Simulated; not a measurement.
# Ga2SiH (doublet): correlated methods under varied settings at a displaced geometry (v2)

What do other methods and options give for Ga2SiH (doublet) at this geometry, and how long do they take?

Program: an electronic-structure code, Gaussian basis. Level of theory: the settings change from run to run. These are calculated values, not measurements.

27 further runs of the same task are left out: 2 for a known fault of the program, 13 that didn't finish, 12 set aside as unsound or not needed. Runs told in other sessions of the task aren't counted.

### Step 1. The system

The geometry is a PBE0/def2-TZVP stationary point (not a proven minimum) with its atoms shifted at random (size 0.100 Å). No spin-orbit coupling is included. The filled d shell of Ga may be among the frozen orbitals whatever the setting's name suggests.

4 atoms, charge 0, spin multiplicity 2.

Atoms are counted from 1 here; the program's logs count them from 0.

Bond lengths: Ga1–Si2 2.528 Å, Si2–Ga3 2.546 Å, Si2–H4 1.447 Å. Angles: Ga1–Si2–Ga3 165.3°, Ga1–Si2–H4 95.7°, Ga3–Si2–H4 97.2°.

### Step 2. MP2 on ROHF/cc-pVDZ

Contents of in.yaml:

```yaml
crystal:
  periodic: [false, false, false]
  atoms:
    - {symbol: Ga, position_ang: [0.064567, -0.497785, 2.508012]}
    - {symbol: Si, position_ang: [-0.100319, -0.209256, 0.002403]}
    - {symbol: Ga, position_ang: [-0.023687, -0.521834, -2.522940]}
    - {symbol: H, position_ang: [0.059439, 1.228875, 0.012525]}
basis:
  gaussian: {orbitals: cc-pVDZ}
magnetization: {spin_polarized: false, initial_magnetization: 1}
correlation: {method: mp2, electrons: outside_noble_gas}
accuracy: high
scf: {lower_state_search: off}
```

Started as:

```
> dft run in.yaml --threads 1 --pin off --events-out ev --progress --plain --max-ram 2393MiB
```

What it wrote:

```text
Functional definition: HF
  name "HF"
  cite "Fock, Z. Phys. 61, 126 (1930) doi:10.1007/BF01340294"
  parent pbe
  exchange = exact_x
  correlation = 0
these checks for a lower state are left out or cut short: stability, starts, cluster_reference, orbital_swaps, neighbouring_geometries, increment
1591 factors; integrals over basis functions are off by at most 4.4e-9 eV
mean field evaluation 1: about -112541.2326 eV, gradient 1.4e1 eV
mean field evaluation 2: about -112541.2417 eV, gradient 1.3e1 eV
mean field evaluation 4: about -112542.5737 eV, gradient 1.4e0 eV
mean field evaluation 8: about -112542.6025 eV, gradient 7.5e-2 eV
mean field evaluation 16: about -112543.6167 eV, gradient 1.9e-1 eV
mean field -112543.61771903 eV, -4135.9016663703 hartree, gradient 2.3e-8 eV, S^2 0.750000; 0 other end points of the search recorded, 0 dependent functions left out
33 core orbitals not correlated: weight in the atoms' cores, before any rotation towards them, 0.999 or more for the frozen orbitals, at most 0.000 for the correlated occupied ones
reference -112543.61771903 eV, -4135.9016663703 hartree; 6, 5 occupied and 38, 39 virtual orbitals, 1591 factors
second order -4.60261509 eV of doubles, -0.04647615 eV of singles
Total energy: -112548.26681027 eV, -4136.0725173221 hartree
Checks for a lower state left out: stability, starts, cluster_reference, orbital_swaps, neighbouring_geometries, increment
```

Run time: 4.2 s. Hardware: 1 thread of Intel Xeon at 2.60GHz, shared host.

### Step 3. CCSD(T) on ROHF/cc-pVDZ

Changes to in.yaml since step 2:

```diff
@@ -8,6 +8,6 @@
 basis:
-  gaussian: {orbitals: cc-pVDZ}
+  gaussian: {orbitals: cc-pVDZ, fitting: {mean_field: def2-universal-jkfit}, point_charges: [{charge: -1.00, position_ang: [4.698, -0.474, -0.535]}]}
 magnetization: {spin_polarized: false, initial_magnetization: 1}
-correlation: {method: mp2, electrons: outside_noble_gas}
-accuracy: high
+hamiltonian: {pseudopotentials: {relativity: scalar}}
+correlation: {method: ccsd_t, electrons: outside_noble_gas}
 scf: {lower_state_search: off}
```

Launched as before.

What it wrote:

```text
Functional definition: HF
  name "HF"
  cite "Fock, Z. Phys. 61, 126 (1930) doi:10.1007/BF01340294"
  parent pbe
  exchange = exact_x
  correlation = 0
these checks for a lower state are left out or cut short: stability, starts, cluster_reference, orbital_swaps, neighbouring_geometries, increment
678 factors; integrals over basis functions are off by at most 3.5e-1 eV
mean field evaluation 1: about -113374.3373 eV, gradient 1.3e1 eV
mean field evaluation 2: about -113375.2331 eV, gradient 8.1e0 eV
mean field evaluation 4: about -113375.6450 eV, gradient 4.5e-1 eV
mean field evaluation 8: about -113375.6332 eV, gradient 1.1e-1 eV
mean field -113376.93754008 eV, -4166.5256049496 hartree, gradient 9.6e-6 eV, S^2 0.750000; 0 other end points of the search recorded, 0 dependent functions left out
33 core orbitals not correlated: weight in the atoms' cores, before any rotation towards them, 0.999 or more for the frozen orbitals, at most 0.000 for the correlated occupied ones
reference -113376.93754008 eV, -4166.5256049496 hartree; 6, 5 occupied and 38, 39 virtual orbitals, 678 factors
second order -4.58791175 eV of doubles, -0.04605129 eV of singles
cycle   1  -5.43216067 eV  change   -8.0e-1 eV  update   9.8e-2
cycle   2  -5.77860134 eV  change   -3.5e-1 eV  update   4.0e-2
cycle   3  -5.81723215 eV  change   -3.9e-2 eV  update   1.5e-2
cycle   4  -5.81771395 eV  change   -4.8e-4 eV  update   6.6e-3
cycle   5  -5.81697965 eV  change    7.3e-4 eV  update   3.6e-3
cycle   6  -5.81659564 eV  change    3.8e-4 eV  update   1.9e-3
cycle   7  -5.81653158 eV  change    6.4e-5 eV  update   8.8e-4
cycle   8  -5.81681554 eV  change   -2.8e-4 eV  update   4.2e-4
cycle   9  -5.81690701 eV  change   -9.1e-5 eV  update   2.3e-4
cycle  10  -5.81685948 eV  change    4.8e-5 eV  update   1.1e-4
cycle  11  -5.81687008 eV  change   -1.1e-5 eV  update   6.4e-5
cycle  12  -5.81686698 eV  change    3.1e-6 eV  update   4.3e-5
cycle  13  -5.81688163 eV  change   -1.5e-5 eV  update   2.9e-5
cycle  14  -5.81687215 eV  change    9.5e-6 eV  update   2.0e-5
cycle  15  -5.81686283 eV  change    9.3e-6 eV  update   1.4e-5
cycle  16  -5.81686286 eV  change   -2.0e-8 eV  update   9.7e-6
perturbative correction -0.22540391 eV, -0.0082834407 hartree
Total energy: -113382.97980684 eV, -4166.7476541575 hartree
Relativity: scalar
Checks for a lower state left out: stability, starts, cluster_reference, orbital_swaps, neighbouring_geometries, increment
```

It took 2.7 s on 1 thread of Intel Xeon at 2.60GHz, shared host.

From the report: correlation -6.0423 eV; T1 0.026; largest double amplitude 0.05.

### Step 4. HF (ROHF)/STO-3G

Contents of in.yaml:

```yaml
crystal:
  periodic: [false, false, false]
  atoms:
    - {symbol: Ga, position_ang: [0.064567, -0.497785, 2.508012]}
    - {symbol: Si, position_ang: [-0.100319, -0.209256, 0.002403]}
    - {symbol: Ga, position_ang: [-0.023687, -0.521834, -2.522940]}
    - {symbol: H, position_ang: [0.059439, 1.228875, 0.012525]}
basis:
  gaussian: {orbitals: STO-3G}
magnetization: {spin_polarized: false, initial_magnetization: 1}
hamiltonian: {xc: hf, pseudopotentials: {relativity: none}}
output: {forces: true, orbitals: {seedname: orbitals}}
```

Same command.

What it wrote:

```text
Functional definition: HF
  name "HF"
  cite "Fock, Z. Phys. 61, 126 (1930) doi:10.1007/BF01340294"
  parent pbe
  exchange = exact_x
  correlation = 0
455 factors; integrals over basis functions are off by at most 5.9e-5 eV
mean field evaluation 1: about -111231.2040 eV, gradient 6.0e0 eV
mean field evaluation 2: about -111231.2165 eV, gradient 6.0e0 eV
mean field evaluation 4: about -111232.0054 eV, gradient 2.2e0 eV
mean field evaluation 8: about -111232.1674 eV, gradient 7.4e-1 eV
mean field evaluation 16: about -111233.4138 eV, gradient 1.1e0 eV
mean field evaluation 32: about -111177.4472 eV, gradient 9.6e1 eV
mean field evaluation 64: about -111233.4700 eV, gradient 2.3e-1 eV
mean field evaluation 96: about -111223.2167 eV, gradient 7.1e0 eV
mean field evaluation 128: about -111222.3706 eV, gradient 9.5e0 eV
mean field evaluation 160: about -111237.5613 eV, gradient 9.3e-4 eV
mean field evaluation 192: about -111230.4579 eV, gradient 1.5e1 eV
mean field evaluation 224: about -111227.2260 eV, gradient 3.9e1 eV
mean field evaluation 256: about -111230.9972 eV, gradient 8.6e0 eV
mean field evaluation 288: about -111233.8430 eV, gradient 1.5e1 eV
mean field evaluation 320: about -111220.9886 eV, gradient 2.9e1 eV
mean field evaluation 352: about -111223.2326 eV, gradient 9.0e0 eV
mean field evaluation 384: about -111232.7051 eV, gradient 1.7e1 eV
mean field evaluation 416: about -111231.7644 eV, gradient 1.2e1 eV
mean field evaluation 448: about -111232.1261 eV, gradient 6.6e-2 eV
mean field evaluation 480: about -111233.5196 eV, gradient 1.0e-4 eV
mean field evaluation 512: about -111237.1710 eV, gradient 7.0e0 eV
mean field evaluation 544: about -111222.6994 eV, gradient 1.1e1 eV
mean field evaluation 576: about -111219.3715 eV, gradient 1.0e1 eV
mean field -111237.56129623 eV, -4087.9049781092 hartree, gradient 1.9e-6 eV, S^2 0.750000; 6 other end points of the search recorded, 0 dependent functions left out
the calculation of the forces begins
reference -111237.56129623 eV, -4087.9049781092 hartree; 39, 38 occupied and 7, 8 virtual orbitals, 455 factors
Total energy: -111237.56129623 eV, -4087.9049781092 hartree
Atom 0 at     0.064567    -0.497785     2.508012 Å, force    -0.263957     0.054652    -3.562002 eV/Å
Atom 1 at    -0.100319    -0.209256     0.002403 Å, force     0.391043     0.059733     2.381368 eV/Å
Atom 2 at    -0.023687    -0.521834    -2.522940 Å, force    -0.060472    -0.102553     1.330805 eV/Å
Atom 3 at     0.059439     1.228875     0.012525 Å, force    -0.066614    -0.011832    -0.150171 eV/Å
Dipole moment:    -0.074253    -0.028731    -1.069242 e Å
```

Wall time 19 s (1 thread of Intel Xeon at 2.60GHz, shared host).

### Step 5. MP2 on UHF/STO-3G

Changes to in.yaml since step 4:

```diff
@@ -9,4 +9,3 @@
   gaussian: {orbitals: STO-3G}
-magnetization: {spin_polarized: false, initial_magnetization: 1}
-hamiltonian: {xc: hf, pseudopotentials: {relativity: none}}
-output: {forces: true, orbitals: {seedname: orbitals}}
+magnetization: {spin_polarized: true, initial_magnetization: 1}
+correlation: {method: mp2, electrons: outside_noble_gas}
```

The command is unchanged.

What it wrote:

```text
Functional definition: HF
  name "HF"
  cite "Fock, Z. Phys. 61, 126 (1930) doi:10.1007/BF01340294"
  parent pbe
  exchange = exact_x
  correlation = 0
455 factors; integrals over basis functions are off by at most 5.9e-5 eV
mean field evaluation 1: about -111231.2523 eV, gradient 4.5e0 eV
mean field evaluation 2: about -111231.2650 eV, gradient 4.5e0 eV
mean field evaluation 4: about -111232.1659 eV, gradient 2.0e0 eV
mean field evaluation 8: about -111232.2041 eV, gradient 8.6e-1 eV
mean field evaluation 16: about -111242.6548 eV, gradient 2.5e-1 eV
mean field evaluation 32: about -111231.6540 eV, gradient 3.7e0 eV
mean field evaluation 64: about -111242.9541 eV, gradient 1.2e-1 eV
mean field evaluation 96: about -111242.9579 eV, gradient 3.1e-2 eV
mean field evaluation 128: about -111242.2036 eV, gradient 3.7e-1 eV
mean field evaluation 160: about -111243.1724 eV, gradient 1.2e-6 eV
mean field evaluation 192: about -111243.1569 eV, gradient 1.2e-3 eV
mean field evaluation 224: about -111239.9147 eV, gradient 5.4e0 eV
mean field evaluation 256: about -111242.9392 eV, gradient 1.6e-1 eV
mean field evaluation 288: about -111242.7193 eV, gradient 1.3e-4 eV
mean field evaluation 320: about -111243.1703 eV, gradient 1.4e-1 eV
mean field evaluation 352: about -111243.1569 eV, gradient 2.3e-3 eV
mean field evaluation 384: about -111232.1907 eV, gradient 8.6e-1 eV
mean field evaluation 416: about -111232.2822 eV, gradient 3.7e-1 eV
mean field -111243.17238911 eV, -4088.1111819693 hartree, gradient 2.6e-9 eV, S^2 3.154341; 25 other end points of the search recorded, 0 dependent functions left out
33 core orbitals not correlated: weight in the atoms' cores, before any rotation towards them, 0.012 or more for the frozen orbitals, at most 0.002 for the correlated occupied ones
reference -111243.17238911 eV, -4088.1111819693 hartree; 6, 5 occupied and 7, 8 virtual orbitals, 455 factors
second order -0.83711295 eV of doubles, -0.00000000 eV of singles
Total energy: -111244.00950206 eV, -4088.1419453028 hartree
```

Wall time 54 s (1 thread of Intel Xeon at 2.60GHz, shared host).

From the report: ⟨S²⟩ of the determinant 3.154 (pure doublet: 0.75). The determinant of MP2 (⟨S²⟩ 3.15) is far from a pure spin state, so its energy mixes those of several spin states; that is harmless only where they are near-degenerate.

### Step 6. HF (UHF)/6-31G

Changes to in.yaml since step 5:

```diff
@@ -8,4 +8,5 @@
 basis:
-  gaussian: {orbitals: STO-3G}
+  gaussian: {orbitals: 6-31G, point_charges: [{charge: -0.50, position_ang: [3.562, -0.191, 0.114]}]}
 magnetization: {spin_polarized: true, initial_magnetization: 1}
-correlation: {method: mp2, electrons: outside_noble_gas}
+hamiltonian: {xc: hf, pseudopotentials: {relativity: none}}
+output: {orbitals: {seedname: orbitals}}
```

Same command.

What it wrote:

```text
Functional definition: HF
  name "HF"
  cite "Fock, Z. Phys. 61, 126 (1930) doi:10.1007/BF01340294"
  parent pbe
  exchange = exact_x
  correlation = 0
672 factors; integrals over basis functions are off by at most 2.7e-4 eV
mean field evaluation 1: about -112524.3145 eV, gradient 9.6e0 eV
mean field evaluation 2: about -112524.3480 eV, gradient 9.6e0 eV
mean field evaluation 4: about -112525.6046 eV, gradient 1.4e0 eV
mean field evaluation 8: about -112525.6745 eV, gradient 1.6e-1 eV
mean field evaluation 16: about -112525.9051 eV, gradient 1.2e0 eV
mean field evaluation 32: about -112526.6860 eV, gradient 3.9e-1 eV
mean field evaluation 64: about -112525.0520 eV, gradient 4.7e0 eV
mean field evaluation 96: about -112526.6694 eV, gradient 4.9e-1 eV
mean field evaluation 128: about -112526.5141 eV, gradient 1.1e0 eV
mean field evaluation 160: about -112524.8245 eV, gradient 5.1e0 eV
mean field evaluation 192: about -112524.9610 eV, gradient 3.6e-1 eV
mean field evaluation 224: about -112525.0124 eV, gradient 5.9e-1 eV
mean field evaluation 256: about -112524.3183 eV, gradient 8.9e-1 eV
mean field evaluation 288: about -112525.6760 eV, gradient 6.0e-3 eV
mean field evaluation 320: about -112525.7224 eV, gradient 1.9e-1 eV
mean field -112526.73322792 eV, -4135.2811727668 hartree, gradient 2.4e-5 eV, S^2 0.778323; 2 other end points of the search recorded, 0 dependent functions left out
reference -112526.73322792 eV, -4135.2811727668 hartree; 39, 38 occupied and 34, 35 virtual orbitals, 672 factors
Total energy: -112526.73322792 eV, -4135.2811727668 hartree
```

It took 11 s on 1 thread of Intel Xeon at 2.60GHz, shared host.

From the report: ⟨S²⟩ of the determinant 0.778 (pure doublet: 0.75).

[end of part 1 of 2]
